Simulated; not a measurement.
**AlClFH₃Si: single points with varied inputs**

Aim: run AlClFH₃Si under a spread of inputs, and see what each costs and gives.

The runs use an electronic-structure code, Gaussian basis; the settings change from run to run.

## Step 1: The relaxed structure

An earlier PBE0-D4 in a triple-zeta def2 set relaxation fixed the geometry.

SMILES `F[SiH2][AlH][Cl]`, 7 atoms, charge 0, spin multiplicity 1.

Atoms are counted from 1 here; the program's logs count them from 0.

Bond lengths: F1–Si2 1.608 Å, Si2–Al3 2.462 Å, Si2–H5 1.490 Å, Si2–H6 1.490 Å, Al3–Cl4 2.098 Å, Al3–H7 1.581 Å. Angles: F1–Si2–Al3 110.8°, F1–Si2–H5 107.5°, F1–Si2–H6 107.5°, Al3–Si2–H5 111.8°, Al3–Si2–H6 111.8°, H5–Si2–H6 107.1°, Si2–Al3–Cl4 118.0°, Si2–Al3–H7 124.5°, Cl4–Al3–H7 117.5°.

## Step 2: B97/def2-TZVPP

Options: charge +1, multiplicity 2, restricted open-shell orbitals, a grid of angular degree 47.

Contents of in.yaml:

```yaml
crystal:
  periodic: [false, false, false]
  atoms:
    - {symbol: F, position_ang: [-1.958868, 0.911850, -0.011427]}
    - {symbol: Si, position_ang: [-0.387909, 0.946872, 0.329326]}
    - {symbol: Al, position_ang: [0.703406, -1.149896, -0.360634]}
    - {symbol: Cl, position_ang: [-0.483081, -2.630822, -1.255296]}
    - {symbol: H, position_ang: [0.196236, 2.129160, -0.365156]}
    - {symbol: H, position_ang: [-0.251103, 1.185829, 1.794082]}
    - {symbol: H, position_ang: [2.242520, -1.461094, -0.176494]}
basis:
  gaussian: {orbitals: def2-TZVPP, final_grid: {core_spheres: 20, valence_spheres: 16, degree: 47}}
total_charge: 1
magnetization: {spin_polarized: false, initial_magnetization: 1}
hamiltonian: {xc: {name: B97}}
```

The run is started by

```console
> dft run in.yaml --threads 2 --pin off --events-out ev --progress --plain --max-ram 4352MiB
```

The program printed:

```text
Functional definition: B97
  name "B97"
  cite "Becke, J. Chem. Phys. 107, 8554 (1997) doi:10.1063/1.475007"
  parameter cx = 0.1943
  parameter cx0 = 0.8094
  parameter cx1 = 0.5073
  parameter cx2 = 0.7481
  parameter css0 = 0.1737
  parameter css1 = 2.3487
  parameter css2 = -2.4868
  parameter cos0 = 0.9454
  parameter cos1 = 0.7471
  parameter cos2 = -4.5961
  exchange = spin_sum(e_x_unif_s*poly(b97_u_x, cx0, cx1, cx2)) + cx*exact_x
  correlation = spin_sum(e_c_pw_same_spin*poly(b97_u_same, css0, css1, css2))
      + integral(e_c_pw_opposite_spin*poly(b97_u_opposite, cos0, cos1, cos2))
1225 factors; their error is unknown
mean field evaluation 1: about -29745.8938 eV, gradient 7.0e1 eV
mean field evaluation 2: about -29656.0862 eV, gradient 2.0e2 eV
mean field evaluation 4: about -29751.2178 eV, gradient 3.0e1 eV
mean field evaluation 8: about -29753.8579 eV, gradient 2.5e-1 eV
mean field evaluation 16: about -29753.9048 eV, gradient 1.6e-3 eV
mean field evaluation 32: about -29753.7063 eV, gradient 2.9e0 eV
mean field -29753.90477114 eV, -1093.4358324183 hartree, gradient 6.7e-6 eV, S^2 0.750000; 2 other end points of the search recorded, 0 dependent functions left out
reference -29753.90479981 eV, -1093.4358334720 hartree; 28, 27 occupied and 171, 172 virtual orbitals, 1225 factors
Total energy: -29753.90479981 eV, -1093.4358334720 hartree
```

It took 7 s on 2 threads of Intel Xeon 6975P-C, shared host; peak memory 0.93 GiB.

## Step 3: SVWN5/pcseg-2

This run has high accuracy.

Changes to in.yaml since step 2:

```diff
@@ -11,5 +11,5 @@
 basis:
-  gaussian: {orbitals: def2-TZVPP, final_grid: {core_spheres: 20, valence_spheres: 16, degree: 47}}
-total_charge: 1
-magnetization: {spin_polarized: false, initial_magnetization: 1}
-hamiltonian: {xc: {name: B97}}
+  gaussian: {orbitals: pcseg-2}
+hamiltonian: {xc: {name: SVWN5}}
+accuracy: high
+output: {forces: true}
```

Launched as before.

The program printed, shortened:

```text
Functional definition: SVWN5
  name "SVWN5"
  cite "Dirac, Proc. Camb. Phil. Soc. 26, 376 (1930) doi:10.1017/S0305004100016108"
  cite "Slater, Phys. Rev. 81, 385 (1951) doi:10.1103/PhysRev.81.385"
  cite "Vosko, Wilk & Nusair, Can. J. Phys. 58, 1200 (1980) doi:10.1139/p80-159"
[...]
3014 factors; integrals over basis functions are off by at most 3.1e-8 eV
[...]
mean field -29650.65779029 eV, -1089.6415758553 hartree, gradient 3.1e-8 eV, S^2 0.000000; 0 other end points of the search recorded, 0 dependent functions left out
[...]
reference -29650.65779478 eV, -1089.6415760206 hartree; 28, 28 occupied and 146, 146 virtual orbitals, 3014 factors
Total energy: -29650.65779478 eV, -1089.6415760206 hartree
Atom 0 at    -1.958868     0.911850    -0.011427 Å, force     0.093405    -0.001458     0.018686 eV/Å
Atom 1 at    -0.387909     0.946872     0.329326 Å, force    -0.142710    -0.266268    -0.145889 eV/Å
Atom 2 at     0.703406    -1.149896    -0.360634 Å, force    -0.257165     0.021122    -0.044287 eV/Å
Atom 3 at    -0.483081    -2.630822    -1.255296 Å, force     0.115867     0.145464     0.087756 eV/Å
Atom 4 at     0.196236     2.129160    -0.365156 Å, force     0.073195     0.118898    -0.076467 eV/Å
Atom 5 at    -0.251103     1.185829     1.794082 Å, force     0.024959     0.017222     0.156290 eV/Å
Atom 6 at     2.242520    -1.461094    -0.176494 Å, force     0.092448    -0.034980     0.003910 eV/Å
Dipole moment:     0.411054     0.171464     0.160300 e Å
```

Wall time 5.5 s (2 threads of Intel Xeon 6975P-C, shared host); peak memory 0.62 GiB.

Largest force 0.335 eV/Å, dipole 2.27 D.

## Step 4: B3LYP/def2-mTZVP

Options: coordinates scaled by 1.05.

Contents of in.yaml:

```yaml
crystal:
  periodic: [false, false, false]
  atoms:
    - {symbol: F, position_ang: [-2.056811, 0.957443, -0.011999]}
    - {symbol: Si, position_ang: [-0.407305, 0.994215, 0.345792]}
    - {symbol: Al, position_ang: [0.738576, -1.207390, -0.378665]}
    - {symbol: Cl, position_ang: [-0.507235, -2.762363, -1.318061]}
    - {symbol: H, position_ang: [0.206048, 2.235618, -0.383414]}
    - {symbol: H, position_ang: [-0.263658, 1.245121, 1.883787]}
    - {symbol: H, position_ang: [2.354646, -1.534149, -0.185319]}
basis:
  gaussian: {orbitals: def2-mTZVP}
hamiltonian: {xc: {name: B3LYP}}
output: {forces: true}
```

Same command.

The program printed, shortened:

```text
Functional definition: B3LYP
  name "B3LYP"
  cite "Stephens, Devlin, Chabalowski & Frisch, J. Phys. Chem. 98, 11623 (1994) doi:10.1021/j100096a001"
  cite "Becke, Phys. Rev. A 38, 3098 (1988) doi:10.1103/PhysRevA.38.3098"
  cite "Lee, Yang & Parr, Phys. Rev. B 37, 785 (1988) doi:10.1103/PhysRevB.37.785"
  cite "Vosko, Wilk & Nusair, Can. J. Phys. 58, 1200 (1980) doi:10.1139/p80-159"
[...]
815 factors; integrals over basis functions are off by at most 1.3e-3 eV
[...]
mean field -29768.78540021 eV, -1093.9826854503 hartree, gradient 6.1e-5 eV, S^2 0.000000; 0 other end points of the search recorded, 0 dependent functions left out
[...]
reference -29768.78568125 eV, -1093.9826957784 hartree; 28, 28 occupied and 66, 66 virtual orbitals, 815 factors
Total energy: -29768.78568125 eV, -1093.9826957784 hartree
Atom 0 at    -2.056811     0.957443    -0.011999 Å, force     1.738301     0.039521     0.377391 eV/Å
Atom 1 at    -0.407305     0.994215     0.345792 Å, force    -0.673644     0.400611     0.035457 eV/Å
Atom 2 at     0.738576    -1.207390    -0.378665 Å, force    -0.114120    -0.262356    -0.138489 eV/Å
Atom 3 at    -0.507235    -2.762363    -1.318061 Å, force     0.662110     0.784402     0.480874 eV/Å
Atom 4 at     0.206048     2.235618    -0.383414 Å, force    -0.502962    -0.954292     0.542094 eV/Å
Atom 5 at    -0.263658     1.245121     1.883787 Å, force    -0.145900    -0.201343    -1.181386 eV/Å
Atom 6 at     2.354646    -1.534149    -0.185319 Å, force    -0.963785     0.193456    -0.115940 eV/Å
Dipole moment:     0.567102     0.215239     0.211844 e Å
```

Wall time 1.1 s (2 threads of Intel Xeon 6975P-C, shared host).

Largest force 1.779 eV/Å, dipole 3.09 D.

## Step 5: MP2/pcseg-2

This run has charge -1, multiplicity 2, coordinates scaled by 1.12, a point charge of 2.00 e beside it, correlated electrons set to all.

Contents of in.yaml:

```yaml
crystal:
  periodic: [false, false, false]
  atoms:
    - {symbol: F, position_ang: [-2.193932, 1.021273, -0.012799]}
    - {symbol: Si, position_ang: [-0.434458, 1.060496, 0.368845]}
    - {symbol: Al, position_ang: [0.787814, -1.287883, -0.403910]}
    - {symbol: Cl, position_ang: [-0.541051, -2.946521, -1.405932]}
    - {symbol: H, position_ang: [0.219784, 2.384659, -0.408975]}
    - {symbol: H, position_ang: [-0.281236, 1.328129, 2.009372]}
    - {symbol: H, position_ang: [2.511623, -1.636426, -0.197673]}
basis:
  gaussian: {orbitals: pcseg-2, point_charges: [{charge: 2.00, position_ang: [6.467, -0.706, 0.449]}]}
total_charge: -1
magnetization: {spin_polarized: true, initial_magnetization: 1}
hamiltonian: {xc: {name: HF}}
correlation: {method: mp2, electrons: all}
output: {forces: true}
```

The command is unchanged.

The program printed, shortened:

```text
Functional definition: HF
  name "HF"
  cite "Fock, Z. Phys. 61, 126 (1930) doi:10.1007/BF01340294"
  parent pbe
[...]
1072 factors; integrals over basis functions are off by at most 1.3e-3 eV
[...]
mean field -29710.60908762 eV, -1091.8447453960 hartree, gradient 3.4e-6 eV, S^2 0.794875; 4 other end points of the search recorded, 0 dependent functions left out
reference -29710.60908762 eV, -1091.8447453960 hartree; 29, 28 occupied and 145, 146 virtual orbitals, 1072 factors
second order -22.01133922 eV of doubles, -0.00000000 eV of singles
[...]
Total energy: -29732.62042685 eV, -1092.6536471926 hartree
Atom 0 at    -2.193932     1.021273    -0.012799 Å, force     3.959822     0.246320     0.911813 eV/Å
Atom 1 at    -0.434458     1.060496     0.368845 Å, force    -1.280638    -0.111621    -0.222396 eV/Å
Atom 2 at     0.787814    -1.287883    -0.403910 Å, force    -0.740909    -0.016396    -0.371262 eV/Å
Atom 3 at    -0.541051    -2.946521    -1.405932 Å, force     1.436753     1.513896     0.985211 eV/Å
Atom 4 at     0.219784     2.384659    -0.408975 Å, force    -1.147758    -1.775513     1.263494 eV/Å
Atom 5 at    -0.281236     1.328129     2.009372 Å, force    -0.385359    -0.136935    -2.432797 eV/Å
Atom 6 at     2.511623    -1.636426    -0.197673 Å, force    -0.886781     0.468564     0.042416 eV/Å
Dipole moment:    -0.933847     0.600790     0.146885 e Å
```

Wall time 13 s (2 threads of Intel Xeon 6975P-C, shared host); peak memory 0.9 GiB.

Largest force 4.071 eV/Å, ⟨S²⟩ 0.795.

## Step 6: B3LYP5/def2-TZVPP

Options: multiplicity 3, restricted open-shell orbitals, finite nuclei, high accuracy.

Contents of in.yaml:

```yaml
crystal:
  periodic: [false, false, false]
  atoms:
    - {symbol: F, position_ang: [-1.958868, 0.911850, -0.011427]}
    - {symbol: Si, position_ang: [-0.387909, 0.946872, 0.329326]}
    - {symbol: Al, position_ang: [0.703406, -1.149896, -0.360634]}
    - {symbol: Cl, position_ang: [-0.483081, -2.630822, -1.255296]}
    - {symbol: H, position_ang: [0.196236, 2.129160, -0.365156]}
    - {symbol: H, position_ang: [-0.251103, 1.185829, 1.794082]}
    - {symbol: H, position_ang: [2.242520, -1.461094, -0.176494]}
basis:
  gaussian: {orbitals: def2-TZVPP, nuclear_model: gaussian}
magnetization: {spin_polarized: false, initial_magnetization: 2}
hamiltonian: {xc: {name: B3LYP5}}
accuracy: high
```

The command is unchanged.

The program printed, shortened:

```text
Functional definition: B3LYP5
  name "B3LYP5"
  cite "Stephens, Devlin, Chabalowski & Frisch, J. Phys. Chem. 98, 11623 (1994) doi:10.1021/j100096a001"
  cite "Becke, Phys. Rev. A 38, 3098 (1988) doi:10.1103/PhysRevA.38.3098"
  cite "Lee, Yang & Parr, Phys. Rev. B 37, 785 (1988) doi:10.1103/PhysRevB.37.785"
  cite "Vosko, Wilk & Nusair, Can. J. Phys. 58, 1200 (1980) doi:10.1139/p80-159"
[...]
3272 factors; integrals over basis functions are off by at most 3.5e-8 eV
[...]
mean field -29760.19376155 eV, -1093.6669485531 hartree, gradient 8.2e-8 eV, S^2 2.000000; 3 other end points of the search recorded, 0 dependent functions left out
reference -29760.19380529 eV, -1093.6669501604 hartree; 29, 27 occupied and 170, 172 virtual orbitals, 3272 factors
Total energy: -29760.19380529 eV, -1093.6669501604 hartree
```

Run time: 16 s. Hardware: 2 threads of Intel Xeon 6975P-C, shared host; peak memory 1.2 GiB.

## Step 7: wB97X/def2-SVP

Set apart from the defaults: charge +1, multiplicity 2.

Changes to in.yaml since step 6:

```diff
@@ -11,5 +11,6 @@
 basis:
-  gaussian: {orbitals: def2-TZVPP, nuclear_model: gaussian}
-magnetization: {spin_polarized: false, initial_magnetization: 2}
-hamiltonian: {xc: {name: B3LYP5}}
-accuracy: high
+  gaussian: {orbitals: def2-SVP}
+total_charge: 1
+magnetization: {spin_polarized: true, initial_magnetization: 1}
+hamiltonian: {xc: {name: wB97X}}
+output: {forces: true}
```

The command is unchanged.

The program printed, shortened:

```text
Functional definition: wB97X
  name "wB97X"
  cite "Chai & Head-Gordon, J. Chem. Phys. 128, 084106 (2008) doi:10.1063/1.2834918"
  cite "Becke, J. Chem. Phys. 107, 8554 (1997) doi:10.1063/1.475007"
[...]
  # The coefficients of nought are those of the uniform gas.
[...]
      + exact_x_lr(omega)
[...]
      + integral(e_c_pw_opposite_spin*poly(b97_u_opposite, 1, cos1, cos2, cos3, cos4))
766 factors; integrals over basis functions are off by at most 1.1e-3 eV
251 factors; integrals over basis functions are off by at most 1.1e-5 eV
[...]
mean field -29744.11630090 eV, -1093.0761127719 hartree, gradient 8.6e-5 eV, S^2 0.760445; 0 other end points of the search recorded, 0 dependent functions left out
[...]
reference -29744.11627016 eV, -1093.0761116422 hartree; 28, 27 occupied and 55, 56 virtual orbitals, 766 factors
Total energy: -29744.11627016 eV, -1093.0761116422 hartree
Atom 0 at    -1.958868     0.911850    -0.011427 Å, force     0.380569    -0.596113    -0.181589 eV/Å
Atom 1 at    -0.387909     0.946872     0.329326 Å, force    -1.519972     2.986263     0.989799 eV/Å
Atom 2 at     0.703406    -1.149896    -0.360634 Å, force     0.224566    -2.547344    -1.067406 eV/Å
Atom 3 at    -0.483081    -2.630822    -1.255296 Å, force     0.260396     0.951598     0.470410 eV/Å
Atom 4 at     0.196236     2.129160    -0.365156 Å, force     0.367695    -0.518163    -0.516688 eV/Å
Atom 5 at    -0.251103     1.185829     1.794082 Å, force     0.244578    -0.777657     0.077407 eV/Å
Atom 6 at     2.242520    -1.461094    -0.176494 Å, force     0.042167     0.501416     0.228068 eV/Å
Dipole moment:     0.936453     0.498724     0.412541 e Å
```

Run time: 4.5 s. Hardware: 2 threads of Intel Xeon 6975P-C, shared host.

Largest force 3.494 eV/Å, ⟨S²⟩ 0.760.

## Step 8: wB97/6-31G

Changes to in.yaml since step 7:

```diff
@@ -11,6 +11,4 @@
 basis:
-  gaussian: {orbitals: def2-SVP}
-total_charge: 1
-magnetization: {spin_polarized: true, initial_magnetization: 1}
-hamiltonian: {xc: {name: wB97X}}
+  gaussian: {orbitals: 6-31G}
+hamiltonian: {xc: {name: wB97}}
 output: {forces: true}
```

Launched as before.

The program printed, shortened:

```text
Functional definition: wB97
  name "wB97"
  cite "Chai & Head-Gordon, J. Chem. Phys. 128, 084106 (2008) doi:10.1063/1.2834918"
  cite "Becke, J. Chem. Phys. 107, 8554 (1997) doi:10.1063/1.475007"
[...]
  # The coefficients of nought are those of the uniform gas.
[...]
      + integral(e_c_pw_opposite_spin*poly(b97_u_opposite, 1, cos1, cos2, cos3, cos4))
589 factors; integrals over basis functions are off by at most 1.8e-4 eV
300 factors; integrals over basis functions are off by at most 1.4e-5 eV
[...]
mean field -29760.26634888 eV, -1093.6696160883 hartree, gradient 6.3e-5 eV, S^2 0.000000; 0 other end points of the search recorded, 0 dependent functions left out
[...]
reference -29760.26633684 eV, -1093.6696156460 hartree; 28, 28 occupied and 26, 26 virtual orbitals, 589 factors
Total energy: -29760.26633684 eV, -1093.6696156460 hartree
Atom 0 at    -1.958868     0.911850    -0.011427 Å, force    -3.584825    -0.146567    -0.806685 eV/Å
Atom 1 at    -0.387909     0.946872     0.329326 Å, force     3.351783    -0.161361     0.623846 eV/Å
Atom 2 at     0.703406    -1.149896    -0.360634 Å, force     0.601925     1.323547     0.704190 eV/Å
Atom 3 at    -0.483081    -2.630822    -1.255296 Å, force    -0.817050    -1.101257    -0.651732 eV/Å
Atom 4 at     0.196236     2.129160    -0.365156 Å, force     0.189929     0.149162    -0.108123 eV/Å
Atom 5 at    -0.251103     1.185829     1.794082 Å, force     0.118549    -0.001448     0.236588 eV/Å
Atom 6 at     2.242520    -1.461094    -0.176494 Å, force     0.139689    -0.062077     0.001915 eV/Å
Dipole moment:     0.691010     0.329808     0.287686 e Å
```

Run time: 1.6 s. Hardware: 2 threads of Intel Xeon 6975P-C, shared host.

Largest force 3.677 eV/Å, dipole 3.93 D.

## Step 9: r2SCAN/ANO-RCC-VTZP

Set apart from the defaults: unrestricted orbitals, atoms shaken by 0.08 Å.

Contents of in.yaml:

```yaml
crystal:
  periodic: [false, false, false]
  atoms:
    - {symbol: F, position_ang: [-1.928237, 1.009998, -0.152822]}
    - {symbol: Si, position_ang: [-0.304128, 0.951199, 0.295819]}
    - {symbol: Al, position_ang: [0.717371, -1.025094, -0.264392]}
    - {symbol: Cl, position_ang: [-0.613992, -2.675233, -1.273101]}
    - {symbol: H, position_ang: [0.259104, 2.056340, -0.367032]}
    - {symbol: H, position_ang: [-0.015049, 1.370486, 1.765229]}
    - {symbol: H, position_ang: [2.084600, -1.275278, -0.279292]}
basis:
  gaussian: {orbitals: ANO-RCC-VTZP}
magnetization: {spin_polarized: true, initial_magnetization: 0}
hamiltonian: {xc: {name: r2SCAN}}
```

Same command.

The program printed:

```text
Functional definition: r2SCAN
  name "r2SCAN"
  cite "Furness, Kaplan, Ning, Perdew & Sun, J. Phys. Chem. Lett. 11, 8208 (2020) doi:10.1021/acs.jpclett.0c02405"
  cite "Furness, Kaplan, Ning, Perdew & Sun, J. Phys. Chem. Lett. 11, 9248 (2020) doi:10.1021/acs.jpclett.0c03077"
  parent r2scan
  parameter k0 = 0.174
  parameter k1 = 0.065
  parameter a1 = 4.9479
  exchange = r2scan_x(k0 = k0, k1 = k1, a1 = a1)
  correlation = r2scan_c
1423 factors; their error is unknown
mean field evaluation 1: about -29831.1988 eV, gradient 2.6e1 eV
mean field evaluation 2: about -29825.6002 eV, gradient 5.0e1 eV
mean field evaluation 4: about -29833.7147 eV, gradient 1.5e0 eV
mean field evaluation 8: about -29833.7241 eV, gradient 2.6e-2 eV
mean field evaluation 16: about -29833.6940 eV, gradient 7.2e-5 eV
mean field -29833.69402831 eV, -1096.3680335362 hartree, gradient 7.2e-5 eV, S^2 0.000000; 0 other end points of the search recorded, 0 dependent functions left out
reference -29833.69405466 eV, -1096.3680345046 hartree; 28, 28 occupied and 146, 146 virtual orbitals, 1423 factors
Total energy: -29833.69405466 eV, -1096.3680345046 hartree
Relativity: scalar
```

Run time: 7.5 s. Hardware: 2 threads of Intel Xeon 6975P-C, shared host.

⟨S²⟩ 0.000.

## Step 10: RPBE/cc-pVDZ

Set apart from the defaults: finite nuclei.

Contents of in.yaml:

```yaml
crystal:
  periodic: [false, false, false]
  atoms:
    - {symbol: F, position_ang: [-1.958868, 0.911850, -0.011427]}
    - {symbol: Si, position_ang: [-0.387909, 0.946872, 0.329326]}
    - {symbol: Al, position_ang: [0.703406, -1.149896, -0.360634]}
    - {symbol: Cl, position_ang: [-0.483081, -2.630822, -1.255296]}
    - {symbol: H, position_ang: [0.196236, 2.129160, -0.365156]}
    - {symbol: H, position_ang: [-0.251103, 1.185829, 1.794082]}
    - {symbol: H, position_ang: [2.242520, -1.461094, -0.176494]}
basis:
  gaussian: {orbitals: cc-pVDZ, nuclear_model: gaussian}
hamiltonian: {xc: {name: RPBE}}
output: {forces: true}
```

The command is unchanged.

The program printed, shortened:

```text
Functional definition: RPBE
  name "RPBE"
  cite "Hammer, Hansen & Nørskov, Phys. Rev. B 59, 7413 (1999) doi:10.1103/PhysRevB.59.7413"
  cite "Perdew, Burke & Ernzerhof, Phys. Rev. Lett. 77, 3865 (1996) doi:10.1103/PhysRevLett.77.3865"
[...]
1065 factors; their error is unknown
[...]
mean field -29762.62304780 eV, -1093.7562231760 hartree, gradient 2.7e-5 eV, S^2 0.000000; 0 other end points of the search recorded, 0 dependent functions left out
[...]
reference -29762.62308979 eV, -1093.7562247192 hartree; 28, 28 occupied and 55, 55 virtual orbitals, 1065 factors
Total energy: -29762.62308979 eV, -1093.7562247192 hartree
Atom 0 at    -1.958868     0.911850    -0.011427 Å, force    -2.416095    -0.067603    -0.530104 eV/Å
Atom 1 at    -0.387909     0.946872     0.329326 Å, force     2.002482    -0.194405     0.329952 eV/Å
Atom 2 at     0.703406    -1.149896    -0.360634 Å, force     0.313853     0.613854     0.333784 eV/Å
Atom 3 at    -0.483081    -2.630822    -1.255296 Å, force    -0.532760    -0.703366    -0.418498 eV/Å
Atom 4 at     0.196236     2.129160    -0.365156 Å, force     0.220699     0.368925    -0.204880 eV/Å
Atom 5 at    -0.251103     1.185829     1.794082 Å, force     0.082400     0.077318     0.462645 eV/Å
Atom 6 at     2.242520    -1.461094    -0.176494 Å, force     0.329422    -0.094722     0.027101 eV/Å
Dipole moment:     0.338132     0.139097     0.131019 e Å
```

Wall time 0.7 s (2 threads of Intel Xeon 6975P-C, shared host).

Largest force 2.474 eV/Å, dipole 1.87 D.

## Step 11: All runs side by side

```tsv
level	charge	multiplicity	geometry	functions	energy (eV)	time
B97/def2-TZVPP	1	2	relaxed	199	-29753.905	7 s
SVWN5/pcseg-2	0	1	relaxed	174	-29650.658	5.5 s
B3LYP/def2-mTZVP	0	1	scaled	94	-29768.786	1.1 s
MP2/pcseg-2	-1	2	scaled, point charge	174	-29732.620	13 s
B3LYP5/def2-TZVPP	0	3	relaxed	199	-29760.194	16 s
wB97X/def2-SVP	1	2	relaxed	83	-29744.116	4.5 s
wB97/6-31G	0	1	relaxed	54	-29760.266	1.6 s
r2SCAN/ANO-RCC-VTZP	0	1	shaken	174	-29833.694	7.5 s
RPBE/cc-pVDZ	0	1	relaxed	83	-29762.623	0.7 s
```

## Step 12: Results

| quantity | value |
| --- | --- |
| runs | 9 |
| quickest | RPBE/cc-pVDZ, 0.7 s |
| slowest | B3LYP5/def2-TZVPP, 16 s |
| spread of total energies, same state and geometry | 112.0 eV |
| dipole, same state and geometry | 1.87 to 3.93 D |

Run time spans a factor of 22, from RPBE/cc-pVDZ to B3LYP5/def2-TZVPP. The jobs differ in tasks and options as well as level. At the PBE0-D4/def2-TZVP geometry and in the same state, runs without warnings or point charges leave forces up to 3.68 eV/Å (wB97/6-31G). At that geometry and state the dipole changes by 111 % between the lowest and highest value.
